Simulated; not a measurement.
# GeAsH (triplet): one geometry, many settings at a displaced geometry (v2)

What do other methods and options give for GeAsH (triplet) at this geometry, and how long do they take?

Computed with an electronic-structure code, Gaussian basis. Level: the settings change from run to run.

25 further runs of the same task are left out: 9 that didn't finish, 16 set aside as unsound or not needed.

## Step 1: The geometry

The geometry is a PBE0/def2-TZVP stationary point (not a proven minimum) with its atoms shifted at random (size 0.100 Å). No spin-orbit coupling is included. The filled d shell of Ge, As may be among the frozen orbitals whatever the setting's name suggests; the logs give the count.

3 atoms, charge 0, spin multiplicity 3.

Atoms are counted from 1 here; the program's logs count them from 0.

Bond lengths: Ge1–As2 2.451 Å, As2–H3 1.504 Å. Angles: Ge1–As2–H3 96.5°.

## Step 2: CCSD on ROHF/def2-SVP

Input file in.yaml:

```yaml
crystal:
  periodic: [false, false, false]
  atoms:
    - {symbol: Ge, position_ang: [0.084376, -0.467178, 1.697930]}
    - {symbol: As, position_ang: [-0.080498, -0.510626, -0.747371]}
    - {symbol: H, position_ang: [-0.003878, 0.977804, -0.950559]}
basis:
  gaussian: {orbitals: def2-SVP}
magnetization: {spin_polarized: false, initial_magnetization: 2}
correlation: {method: ccsd, electrons: outside_noble_gas}
accuracy: high
scf: {lower_state_search: off}
```

Launch:

```
$ dft run in.yaml --threads 1 --pin off --events-out ev --progress --plain --max-ram 2393MiB
```

Output, shortened:

```text
Functional definition: HF
  name "HF"
  cite "Fock, Z. Phys. 61, 126 (1930) doi:10.1007/BF01340294"
  parent pbe
[...]
1213 factors; integrals over basis functions are off by at most 4.5e-9 eV
[...]
mean field -117269.19368315 eV, -4309.5633799415 hartree, gradient 6.6e-8 eV, S^2 2.000000; 0 other end points of the search recorded, 0 dependent functions left out
28 core orbitals not correlated: weight in the atoms' cores, before any rotation towards them, 1.000 or more for the frozen orbitals, at most 0.000 for the correlated occupied ones
reference -117269.19368315 eV, -4309.5633799415 hartree; 6, 4 occupied and 35, 37 virtual orbitals, 1213 factors
second order -4.02656049 eV of doubles, -0.09814579 eV of singles
cycle   1  -4.75025995 eV  change   -6.2e-1 eV  update   7.3e-2
[...]
cycle  25  -5.01371669 eV  change   5.0e-10 eV  update   1.1e-9
Total energy: -117274.20739984 eV, -4309.7476306314 hartree
Checks for a lower state left out: stability, starts, cluster_reference, orbital_swaps, neighbouring_geometries, increment
```

Wall time 4.9 s (1 thread of Arm Neoverse N1, shared host).

From the report: correlation -5.0137 eV; T1 0.024; largest double amplitude 0.08.

## Step 3: MP2 on UHF/STO-3G

Input file in.yaml:

```yaml
crystal:
  periodic: [false, false, false]
  atoms:
    - {symbol: Ge, position_ang: [0.084376, -0.467178, 1.697930]}
    - {symbol: As, position_ang: [-0.080498, -0.510626, -0.747371]}
    - {symbol: H, position_ang: [-0.003878, 0.977804, -0.950559]}
basis:
  gaussian: {orbitals: STO-3G}
magnetization: {spin_polarized: true, initial_magnetization: 2}
correlation: {method: mp2, electrons: outside_noble_gas}
```

The command is unchanged.

Output, shortened:

```text
Functional definition: HF
  name "HF"
  cite "Fock, Z. Phys. 61, 126 (1930) doi:10.1007/BF01340294"
  parent pbe
[...]
360 factors; integrals over basis functions are off by at most 2.2e-5 eV
[...]
mean field -115962.23511564 eV, -4261.5335384735 hartree, gradient 2.0e-6 eV, S^2 2.005443; 11 other end points of the search recorded, 0 dependent functions left out
28 core orbitals not correlated, not the lowest: weight in the atoms' cores, before any rotation towards them, 0.981 or more for the frozen orbitals, at most 0.023 for the correlated occupied ones
reference -115962.23511564 eV, -4261.5335384735 hartree; 6, 4 occupied and 3, 5 virtual orbitals, 360 factors
second order -0.94679169 eV of doubles, -0.00000000 eV of singles
Total energy: -115963.18190733 eV, -4261.5683324264 hartree
```

Wall time 3.5 s (1 thread of Arm Neoverse N1, shared host).

From the report: ⟨S²⟩ of the determinant 2.005 (pure triplet: 2.00).

## Step 4: MP2 on ROHF/cc-pVDZ

in.yaml, as its differences from that of step 3:

```diff
@@ -7,4 +7,5 @@
 basis:
-  gaussian: {orbitals: STO-3G}
-magnetization: {spin_polarized: true, initial_magnetization: 2}
+  gaussian: {orbitals: cc-pVDZ}
+magnetization: {spin_polarized: false, initial_magnetization: 2}
 correlation: {method: mp2, electrons: outside_noble_gas}
+accuracy: high
```

Launched as before.

Output, shortened:

```text
Functional definition: HF
  name "HF"
  cite "Fock, Z. Phys. 61, 126 (1930) doi:10.1007/BF01340294"
  parent pbe
[...]
1172 factors; integrals over basis functions are off by at most 4.5e-9 eV
[...]
mean field -117282.29565061 eV, -4310.0448683648 hartree, gradient 2.1e-8 eV, S^2 2.000000; 15 other end points of the search recorded, 0 dependent functions left out
[...]
28 core orbitals not correlated: weight in the atoms' cores, before any rotation towards them, 1.000 or more for the frozen orbitals, at most 0.000 for the correlated occupied ones
reference -117282.29565061 eV, -4310.0448683648 hartree; 6, 4 occupied and 25, 27 virtual orbitals, 1172 factors
second order -3.95644601 eV of doubles, -0.09650179 eV of singles
Total energy: -117286.34859841 eV, -4310.1938114492 hartree
```

It took 30 s on 1 thread of Arm Neoverse N1, shared host.

## Step 5: BCCD(T) on UHF/STO-3G

Input file in.yaml:

```yaml
crystal:
  periodic: [false, false, false]
  atoms:
    - {symbol: Ge, position_ang: [0.084376, -0.467178, 1.697930]}
    - {symbol: As, position_ang: [-0.080498, -0.510626, -0.747371]}
    - {symbol: H, position_ang: [-0.003878, 0.977804, -0.950559]}
basis:
  gaussian: {orbitals: STO-3G}
magnetization: {spin_polarized: true, initial_magnetization: 2}
correlation: {method: bccd_t, electrons: valence}
scf: {omitted_lower_state_checks: [cluster_reference]}
output: {forces: true}
```

Launched as before.

Output, shortened:

```text
Functional definition: HF
  name "HF"
  cite "Fock, Z. Phys. 61, 126 (1930) doi:10.1007/BF01340294"
  parent pbe
[...]
360 factors; integrals over basis functions are off by at most 2.2e-5 eV
[...]
mean field -115962.23511564 eV, -4261.5335384735 hartree, gradient 2.0e-6 eV, S^2 2.005443; 11 other end points of the search recorded, 0 dependent functions left out
18 core orbitals not correlated: weight in the atoms' cores, before any rotation towards them, 1.000 or more for the frozen orbitals, at most 0.000 for the correlated occupied ones
reference -115962.23511564 eV, -4261.5335384735 hartree; 16, 14 occupied and 3, 5 virtual orbitals, 360 factors
second order -0.97338814 eV of doubles, -0.00000000 eV of singles
cycle   1  -1.28518659 eV  change   -3.1e-1 eV  update   6.4e-2
[...]
cycle  22  -1.49978195 eV  change    1.1e-9 eV  update   9.8e-8
perturbative correction -0.02230016 eV, -0.0008195158 hartree
[...]
Total energy: -115963.75719774 eV, -4261.5894739593 hartree
Atom 0 at     0.084376    -0.467178     1.697930 Å, force    -0.035906     0.042546    -0.579978 eV/Å
Atom 1 at    -0.080498    -0.510626    -0.747371 Å, force     0.037558     0.101456     0.473493 eV/Å
Atom 2 at    -0.003878     0.977804    -0.950559 Å, force    -0.001652    -0.144003     0.106485 eV/Å
Dipole moment:     0.016168     0.125043     0.129588 e Å
Checks for a lower state left out: cluster_reference
```

It took 7 s on 1 thread of Arm Neoverse N1, shared host.

From the report: ⟨S²⟩ of the determinant 2.005 (pure triplet: 2.00); correlation -1.5221 eV; largest double amplitude 0.09.

## Step 6: NEVPT4(SD)(2,6)/cc-pVDZ

Input file in.yaml:

```yaml
crystal:
  periodic: [false, false, false]
  atoms:
    - {symbol: Ge, position_ang: [0.084376, -0.467178, 1.697930]}
    - {symbol: As, position_ang: [-0.080498, -0.510626, -0.747371]}
    - {symbol: H, position_ang: [-0.003878, 0.977804, -0.950559]}
basis:
  gaussian: {orbitals: cc-pVDZ}
magnetization: {spin_polarized: false, initial_magnetization: 2}
correlation: {method: fic_nevpt4_sd, electrons: outside_noble_gas, active_space: {window: {electrons: 2, orbitals: 6}}}
```

The command is unchanged.

Output, shortened:

```text
Functional definition: HF
  name "HF"
  cite "Fock, Z. Phys. 61, 126 (1930) doi:10.1007/BF01340294"
  parent pbe
[...]
702 factors; integrals over basis functions are off by at most 1.3e-3 eV
[...]
mean field -117282.29555911 eV, -4310.0448650020 hartree, gradient 3.5e-6 eV, S^2 2.000000; 15 other end points of the search recorded, 0 dependent functions left out
reference -117282.29555911 eV, -4310.0448650020 hartree; 34, 32 occupied and 25, 27 virtual orbitals, 702 factors
state -117282.32927354 eV, -4310.0461039846 hartree
state -117282.32927354 eV, -4310.0461039846 hartree; corrected -117287.28993258 eV, -4310.2284048419 hartree
Total energy: -117287.28993258 eV, -4310.2284048419 hartree
```

It took 54 s on 1 thread of Arm Neoverse N1, shared host.

From the report: 18 determinants; active occupations 1.00, 1.00, 0.00, 0.00, 0.00, 0.00.

## Step 7: NEVPT2(2,3)/cc-pVDZ

in.yaml, as its differences from that of step 6:

```diff
@@ -9,2 +9,3 @@
 magnetization: {spin_polarized: false, initial_magnetization: 2}
-correlation: {method: fic_nevpt4_sd, electrons: outside_noble_gas, active_space: {window: {electrons: 2, orbitals: 6}}}
+correlation: {method: sc_nevpt2, electrons: valence, active_space: {window: {electrons: 2, orbitals: 3}, states: [{multiplicity: 3, weights: [1, 0.5]}], root: 0}}
+accuracy: high
```

Launched as before.

Output, shortened:

```text
Functional definition: HF
  name "HF"
  cite "Fock, Z. Phys. 61, 126 (1930) doi:10.1007/BF01340294"
  parent pbe
[...]
1172 factors; integrals over basis functions are off by at most 4.5e-9 eV
[...]
mean field -117282.29565061 eV, -4310.0448683648 hartree, gradient 2.1e-8 eV, S^2 2.000000; 15 other end points of the search recorded, 0 dependent functions left out
reference -117282.29565061 eV, -4310.0448683648 hartree; 34, 32 occupied and 25, 27 virtual orbitals, 1172 factors
state -117282.28910643 eV, -4310.0446278706 hartree
state -117281.92754261 eV, -4310.0313406451 hartree
state -117282.28910643 eV, -4310.0446278706 hartree; corrected -117287.35863732 eV, -4310.2309296943 hartree
state -117281.92754261 eV, -4310.0313406451 hartree; corrected -117286.91663952 eV, -4310.2146865749 hartree
Total energy: -117287.35863732 eV, -4310.2309296943 hartree
```

Run time: 27 s. Hardware: 1 thread of Arm Neoverse N1, shared host.

From the report: 4 determinants; active occupations (of the averaged states) 1.00, 0.67, 0.33.

## Step 8: BCCD(T) on UHF/STO-3G

Input file in.yaml:

```yaml
crystal:
  periodic: [false, false, false]
  atoms:
    - {symbol: Ge, position_ang: [0.084376, -0.467178, 1.697930]}
    - {symbol: As, position_ang: [-0.080498, -0.510626, -0.747371]}
    - {symbol: H, position_ang: [-0.003878, 0.977804, -0.950559]}
basis:
  gaussian: {orbitals: STO-3G}
magnetization: {spin_polarized: true, initial_magnetization: 2}
correlation: {method: bccd_t, electrons: outside_noble_gas}
output: {forces: true}
```

Launched as before.

Output, shortened:

```text
Functional definition: HF
  name "HF"
  cite "Fock, Z. Phys. 61, 126 (1930) doi:10.1007/BF01340294"
  parent pbe
[...]
360 factors; integrals over basis functions are off by at most 2.2e-5 eV
[...]
mean field -115962.23511564 eV, -4261.5335384735 hartree, gradient 2.0e-6 eV, S^2 2.005443; 14 other end points of the search recorded, 0 dependent functions left out
determinant -115962.23511564 eV, -4261.5335384735 hartree, with singles and doubles -115963.71277286 eV, -4261.5878413751 hartree
determinant -115961.98611063 eV, -4261.5243877082 hartree, with singles and doubles -115963.40484408 eV, -4261.5765252010 hartree
determinant -115961.63747517 eV, -4261.5115755914 hartree, with singles and doubles -115963.27071044 eV, -4261.5715958806 hartree
determinant -115960.24358960 eV, -4261.4603512417 hartree, with singles and doubles -115961.83399182 eV, -4261.5187974451 hartree
[...]
28 core orbitals not correlated, not the lowest: weight in the atoms' cores, before any rotation towards them, 0.981 or more for the frozen orbitals, at most 0.023 for the correlated occupied ones
reference -115962.23511564 eV, -4261.5335384735 hartree; 6, 4 occupied and 3, 5 virtual orbitals, 360 factors
second order -0.94679169 eV of doubles, -0.00000000 eV of singles
cycle   1  -1.47577588 eV  change    1.8e-3 eV  update   4.4e-3
[...]
cycle  14  -1.47284606 eV  change   -3.2e-8 eV  update   1.1e-7
perturbative correction -0.02125644 eV, -0.0007811597 hartree
[...]
Total energy: -115963.72921813 eV, -4261.5884457277 hartree
Atom 0 at     0.084376    -0.467178     1.697930 Å, force    -0.033085     0.042786    -0.537682 eV/Å
Atom 1 at    -0.080498    -0.510626    -0.747371 Å, force     0.034159     0.088912     0.433717 eV/Å
Atom 2 at    -0.003878     0.977804    -0.950559 Å, force    -0.001074    -0.131698     0.103965 eV/Å
Dipole moment:     0.016272     0.124398     0.131750 e Å
```

Wall time 12 s (1 thread of Arm Neoverse N1, shared host).

From the report: ⟨S²⟩ of the determinant 2.005 (pure triplet: 2.00); correlation -1.4941 eV; largest double amplitude 0.09.

## Step 9: CCSDT(Q) on ROHF/STO-3G

in.yaml, as its differences from that of step 8:

```diff
@@ -8,4 +8,3 @@
   gaussian: {orbitals: STO-3G}
-magnetization: {spin_polarized: true, initial_magnetization: 2}
-correlation: {method: bccd_t, electrons: outside_noble_gas}
-output: {forces: true}
+magnetization: {spin_polarized: false, initial_magnetization: 2}
+correlation: {method: ccsdt_q, electrons: valence}
```

Launched as before.

Output, shortened:

```text
Functional definition: HF
  name "HF"
  cite "Fock, Z. Phys. 61, 126 (1930) doi:10.1007/BF01340294"
  parent pbe
[...]
446 factors; integrals over basis functions are off by at most 3.7e-8 eV
[...]
mean field -115962.20213073 eV, -4261.5323263005 hartree, gradient 1.4e-6 eV, S^2 2.000000; 13 other end points of the search recorded, 0 dependent functions left out
[...]
determinant -115962.20213073 eV, -4261.5323263005 hartree, with singles and doubles -115963.73974571 eV, -4261.5888326088 hartree
determinant -115961.94203139 eV, -4261.5227678263 hartree, with singles and doubles -115963.43128402 eV, -4261.5774968510 hartree
determinant -115960.87811360 eV, -4261.4836695685 hartree, with singles and doubles -115963.23049219 eV, -4261.5701178871 hartree
determinant -115960.10323296 eV, -4261.4551932302 hartree, with singles and doubles -115961.86450747 eV, -4261.5199188748 hartree
determinant -115962.20213073 eV, -4261.5323263005 hartree, with singles and doubles -115963.74005416 eV, -4261.5888439444 hartree
determinant -115961.94203139 eV, -4261.5227678263 hartree, with singles and doubles -115963.43465431 eV, -4261.5776207069 hartree
determinant -115960.87811360 eV, -4261.4836695685 hartree, with singles and doubles -115963.24102012 eV, -4261.5705047814 hartree
[...]
18 core orbitals not correlated: weight in the atoms' cores, before any rotation towards them, 1.000 or more for the frozen orbitals, at most 0.000 for the correlated occupied ones
reference -115962.20213073 eV, -4261.5323263005 hartree; 16, 14 occupied and 3, 5 virtual orbitals, 446 factors
second order -0.98376235 eV of doubles, -0.01847439 eV of singles
cycle   1  -1.31386564 eV  change   -3.1e-1 eV  update   6.6e-2
[...]
cycle  28  -1.56566188 eV  change    5.6e-8 eV  update   3.7e-6
perturbative correction -0.00082823 eV, -0.0000304369 hartree
Total energy: -115963.76862083 eV, -4261.5898937502 hartree
```

Run time: 36 s. Hardware: 1 thread of Arm Neoverse N1, shared host; peak memory 0.73 GiB.

From the report: correlation -1.5665 eV; T1 0.011; largest double amplitude 0.09.

## Step 10: CISD/cc-pVDZ

in.yaml, as its differences from that of step 9:

```diff
@@ -7,4 +7,5 @@
 basis:
-  gaussian: {orbitals: STO-3G}
+  gaussian: {orbitals: cc-pVDZ}
 magnetization: {spin_polarized: false, initial_magnetization: 2}
-correlation: {method: ccsdt_q, electrons: valence}
+hamiltonian: {pseudopotentials: {relativity: none}}
+correlation: {active_space: {ras: {orbitals: [14, 2, 25], electrons: 30, max_holes: 2, max_particles: 2}, fixed_orbitals: true}}
```

The command is unchanged.

Output:

```text
Functional definition: HF
  name "HF"
  cite "Fock, Z. Phys. 61, 126 (1930) doi:10.1007/BF01340294"
  parent pbe
  exchange = exact_x
  correlation = 0
702 factors; integrals over basis functions are off by at most 1.3e-3 eV
mean field evaluation 1: about -117281.8262 eV, gradient 6.9e0 eV
mean field evaluation 2: about -117281.8275 eV, gradient 6.9e0 eV
mean field evaluation 4: about -117282.2891 eV, gradient 7.7e-1 eV
mean field evaluation 8: about -117282.2956 eV, gradient 2.3e-3 eV
mean field evaluation 16: about -117281.9483 eV, gradient 2.6e-4 eV
mean field evaluation 32: about -117280.6732 eV, gradient 4.0e-4 eV
mean field evaluation 64: about -117282.2925 eV, gradient 3.4e-1 eV
mean field -117282.29555911 eV, -4310.0448650020 hartree, gradient 3.5e-6 eV, S^2 2.000000; 15 other end points of the search recorded, 0 dependent functions left out
reference -117282.29555911 eV, -4310.0448650020 hartree; 34, 32 occupied and 25, 27 virtual orbitals, 702 factors
state -117287.65968941 eV, -4310.2419931545 hartree
Total energy: -117287.65968941 eV, -4310.2419931545 hartree
```

Run time: 2.2 min. Hardware: 1 thread of Arm Neoverse N1, shared host; peak memory 0.43 GiB.

From the report: 514,260 determinants.

## Step 11: The runs in one table

Where basis and cores are those of an earlier UCCSDT(Q)/cc-pVDZ run (-117287.4474 eV), and the state is the same kind, the miss against it is given.

| level | correlated | functions | energy (eV) | from UCCSDT(Q) (meV) | time |
| --- | --- | --- | --- | --- | --- |
| CCSD on ROHF/def2-SVP | outside noble gas | 69 | -117274.2074 |  | 4.9 s |
| MP2 on UHF/STO-3G | outside noble gas | 37 | -115963.1819 |  | 3.5 s |
| MP2 on ROHF/cc-pVDZ | outside noble gas | 59 | -117286.3486 | 1098.8 | 30 s |
| BCCD(T) on UHF/STO-3G | valence | 37 | -115963.7572 |  | 7 s |
| NEVPT4(SD)(2,6)/cc-pVDZ | outside noble gas | 59 | -117287.2899 | 157.5 | 54 s |
| NEVPT2(2,3)/cc-pVDZ (lowest root of an average) | valence | 59 | -117287.3586 |  | 27 s |
| BCCD(T) on UHF/STO-3G | outside noble gas | 37 | -115963.7292 |  | 12 s |
| CCSDT(Q) on ROHF/STO-3G | valence | 37 | -115963.7686 |  | 36 s |
| CISD/cc-pVDZ | valence | 59 | -117287.6597 |  | 2.2 min |

## Step 12: What came out

| quantity | value |
| --- | --- |
| runs | 9 |
| quickest | MP2 on UHF/STO-3G, 3.5 s |
| slowest | CISD/cc-pVDZ, 2.2 min |

**Reading.** Total energies in different bases, with other cores or another treatment of relativity can't be set against each other. CISD/cc-pVDZ took 39 times as long as MP2 on UHF/STO-3G; the jobs differ in more than the method. Among the correlated runs with a miss given, it spans +158 to +1099 meV.
